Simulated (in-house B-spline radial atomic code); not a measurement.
# Ac²²⁺: ionisation energy by several methods

How far do functionals differ on the ionisation energy of Ac²²⁺? Each run solves Ac²²⁺ and then the next ion ([Kr] 4d10 4f14 5s2 5p4).

Program: in-house B-spline radial atomic code version 1. Level of theory: Dirac-Coulomb, several functionals; spherical all-electron atom at the radial basis limit. These are calculated values, not measurements, unless marked.

## 1. The atom as given

| Item | Value |
| --- | --- |
| element | actinium (Z = 89) |
| charge | +22 |
| electrons | 67 |
| configuration | [Kr] 4d10 4f14 5s2 5p5 |
| nucleus | Fermi, rms radius 5.670 fm |

The outer shells:

[Kr] 4d10 4f14 5s2 5p5
```
[Kr] core
4d [↑↓][↑↓][↑↓][↑↓][↑↓]
4f [↑↓][↑↓][↑↓][↑↓][↑↓][↑↓][↑↓]
5s [↑↓]
5p [↑↓][↑↓][↑ ]
```

The boxes only draw the filling; these runs are spin-restricted and spherical.

## 2. OLYP

Settings, as recorded:

```ini
Z = 89
electrons = 67.0
configuration = [Kr] 4d10 4f14 5s2 5p5
hamiltonian = dirac
method = optx,lyp
spin_polarised = False
nucleus = fermi
rms_radius = 5.669742287528599
mass_number = 227
atomic_mass = 227.027750594
speed_of_light = 137.035999084
```

From the run's result record (rounded, not every field):

```text
{
  "status": "converged",
  "scf [iteration, energy, orbital gradient]": [
    [1, -25439.6763201, 4.78],
    [2, -25548.3911146, 3.17],
    [3, -25597.6825397, 0.796],
    [4, -25600.9699749, 0.16],
    [5, -25601.083629, 0.0968],
    [6, -25601.1384926, 0.0105],
    [7, -25601.1390459, 0.000119],
    [8, -25601.139046, 1.15e-05],
    [9, -25601.139046, 1.36e-07]
  ],
  "energy [hartree]": {"total": -25601.139046, "kinetic": 30825.9281148, "nuclear": -64316.0698705, "coulomb": 8328.12693181, "xc": -439.124222102},
  "breit [hartree]": {"gaunt": 37.16589, "retardation": -3.924816, "frequency_dependence": -0.8419191},
  "qed [hartree]": {"self_energy": 29.43665, "uehling": -6.989695, "wichmann_kroll": 0.357573},
  "recoil [hartree]": 0.03582592,
  "total_with_corrections [hartree]": -25545.8995325,
  "orbitals [hartree, bohr; first row names the columns]": [
    ["name", "occ", "eps", "<r>", "<r^2>", "<1/r>", "r_max", "density_at_nucleus", "small_component", "breit_shift", "self_energy", "hyperfine_A/g_I (MHz)"],
    ["1s1/2", 2.0, -3942.1614, 0.014337, 0.00028751, 115.57, 0.0086187, 1737000.0, 0.11779, 16.73, 11.267, 375920000.0],
    ["2s1/2", 2.0, -742.96057, 0.05945, 0.0042558, 29.033, 0.051047, 287030.0, 0.027604, 2.2855, 1.8335, 57601000.0],
    ["2p1/2", 2.0, -716.98297, 0.04832, 0.0029497, 29.002, 0.036717, 28890.0, 0.027753, 3.612, 0.23492, 19062000.0],
    ["2p3/2", 4.0, -597.5585, 0.05813, 0.0041173, 21.935, 0.045263, "-", 0.02377, 2.3036, 0.24037, 1432200.0],
    ["3s1/2", 2.0, -199.22223, 0.15453, 0.027479, 10.609, 0.14378, 67871.0, 0.0094413, 0.5433, 0.43596, 13461000.0],
    ["3p1/2", 2.0, -187.31163, 0.14535, 0.024743, 10.525, 0.13329, 7698.6, 0.0094032, 0.81228, 0.072055, 4547500.0],
    ["3p3/2", 4.0, -159.98524, 0.16304, 0.030895, 8.6594, 0.15032, "-", 0.0082338, 0.52673, 0.066786, 340870.0],
    ["3d3/2", 4.0, -140.72832, 0.14079, 0.023258, 8.5659, 0.11584, "-", 0.0081308, 0.46269, -0.00078425, 180270.0],
    ["3d5/2", 6.0, -135.07374, 0.14606, 0.024904, 8.1765, 0.12041, "-", 0.0078318, 0.36273, 0.012061, 68055.0],
    ["4s1/2", 2.0, -63.081669, 0.33616, 0.12766, 4.5587, 0.32022, 18383.0, 0.0034045, 0.15139, 0.11744, 3635400.0],
    ["4p1/2", 2.0, -57.737262, 0.33475, 0.1276, 4.454, 0.31628, 2078.6, 0.0033102, 0.21463, 0.018753, 1198300.0],
    ["4p3/2", 4.0, -50.654569, 0.36971, 0.15516, 3.8136, 0.3495, "-", 0.0028647, 0.13487, 0.017149, 88681.0],
    ["4d3/2", 4.0, -42.017179, 0.36689, 0.15498, 3.6382, 0.33745, "-", 0.0026669, 0.10682, 0.00013454, 43041.0],
    ["4d5/2", 6.0, -40.68923, 0.37737, 0.16368, 3.5031, 0.34709, "-", 0.002558, 0.082286, 0.003096, 16144.0],
    ["4f5/2", 6.0, -29.344847, 0.36662, 0.15695, 3.2408, 0.29646, "-", 0.0022324, 0.054033, -0.00063199, 7962.9],
    ["4f7/2", 8.0, -29.002227, 0.37165, 0.1611, 3.1908, 0.30066, "-", 0.0021887, 0.042854, 0.00051044, 4235.5],
    ["5s1/2", 2.0, -26.479747, 0.67386, 0.50575, 2.1286, 0.65546, 5183.7, 0.0012077, 0.043325, 0.033071, 1024400.0],
    ["5p1/2", 1.6667, -24.316743, 0.69339, 0.53722, 2.0431, 0.67148, 569.14, 0.0011399, 0.057887, 0.0050904, 326060.0],
    ["5p3/2", 3.3333, -22.358299, 0.75023, 0.62831, 1.8305, 0.73042, "-", 0.0010216, 0.037318, 0.004845, 25129.0]
  ],
  "sum_r [bohr^k]": {"-1": 722.7636, "1": 19.89769, "2": 9.466813},
  "density_at_nucleus [bohr^-3]": 4309242.0,
  "ionisation_energy [hartree]": 23.5758392,
  "ionisation_energy_with_corrections [hartree]": 23.5476342
}
```

Run time: 1.2 s. Hardware: 1 thread, shared host.

The run also solves the next ion with the same method; the record keeps the difference, ionisation_energy.

## 3. exchange-only LDA

Settings: those of step 2 with these lines changed.

```diff
@@ -4,3 +4,3 @@
 hamiltonian = dirac
-method = optx,lyp
+method = lda,
 spin_polarised = False
```

From the record:

```text
{
  "status": "converged",
  "scf [iteration, energy, orbital gradient]": [
    [1, -25411.9638257, 4.76],
    [2, -25518.4227532, 3.2],
    [3, -25568.2484325, 0.783],
    [4, -25571.5101772, 0.157],
    [5, -25571.6214734, 0.0959],
    [6, -25571.6747223, 0.0111],
    [7, -25571.6753838, 0.000132],
    [8, -25571.6753839, 7.13e-06],
    [9, -25571.6753839, 1.24e-07]
  ],
  "energy [hartree]": {"total": -25571.6753839, "kinetic": 30790.1885178, "nuclear": -64272.1890683, "coulomb": 8319.62648086, "xc": -409.301314207},
  "breit [hartree]": {"gaunt": 37.12269, "retardation": -3.920937, "frequency_dependence": -0.840888},
  "qed [hartree]": {"self_energy": 29.3871, "uehling": -6.975729, "wichmann_kroll": 0.3570258},
  "recoil [hartree]": 0.035781,
  "total_with_corrections [hartree]": -25516.5103426,
  "orbitals [hartree, bohr; first row names the columns]": [
    ["name", "occ", "eps", "<r>"],
    ["1s1/2", 2.0, -3939.3797, 0.014345],
    ["2s1/2", 2.0, -742.04649, 0.059484],
    ["2p1/2", 2.0, -716.27599, 0.048335],
    ["2p3/2", 4.0, -596.94876, 0.058146],
    ["3s1/2", 2.0, -198.80018, 0.15465],
    ["3p1/2", 2.0, -186.9477, 0.14543],
    ["3p3/2", 4.0, -159.65776, 0.16314],
    ["3d3/2", 4.0, -140.39084, 0.14088],
    ["3d5/2", 6.0, -134.74622, 0.14615],
    ["4s1/2", 2.0, -62.821265, 0.33646],
    ["4p1/2", 2.0, -57.502317, 0.33499],
    ["4p3/2", 4.0, -50.425538, 0.37015],
    ["4d3/2", 4.0, -41.802664, 0.36736],
    ["4d5/2", 6.0, -40.47744, 0.37789],
    ["4f5/2", 6.0, -29.153106, 0.36729],
    ["4f7/2", 8.0, -28.811874, 0.37235],
    ["5s1/2", 2.0, -26.363034, 0.6753],
    ["5p1/2", 1.6667, -24.211324, 0.69487],
    ["5p3/2", 3.3333, -22.259768, 0.75191]
  ],
  "sum_r [bohr^k]": {"-1": 722.27, "1": 19.92798, "2": 9.500662},
  "ionisation_energy [hartree]": 23.4800504,
  "ionisation_energy_with_corrections [hartree]": 23.451894
}
```

Run time: 1.5 s. Hardware: 1 thread, shared host.

## 4. The ladder

| method | rung | total energy (hartree) | ΔSCF (eV) | with Breit, QED, recoil (eV) | −ε highest (eV) | corrected ΔSCF less tabulated (eV) |
| --- | --- | --- | --- | --- | --- | --- |
| exchange-only LDA | LDA | -25571.6754 | 638.92 | 638.16 | 605.72 (5p3/2) | -1.84 |
| OLYP | GGA | -25601.1390 | 641.53 | 640.76 | 608.40 (5p3/2) | +0.76 |

What this shows: Tables give 640 ± 30 eV (tabulated theoretical; NIST Atomic Spectra Database) for the ionisation energy. OLYP misses by +0.76 eV, the least, and exchange-only LDA by -1.84 eV (0.29 %), the most. The table's own uncertainty is as large as these misses, so the order means little. Open shells are averaged (over orientations, and over spins where the run is restricted), while tables refer to the lowest levels. 

Members of this set that are not shown: 2 used exact exchange with fractional occupations of an open shell, which is unsound here.

Cost against accuracy (CPU time on one thread of a shared host; * marks runs that also wrote radial tables):

| method | CPU time | miss (eV) |
| --- | --- | --- |
| OLYP | 1.2 s | +0.76 |
| exchange-only LDA | 1.5 s | -1.84 |
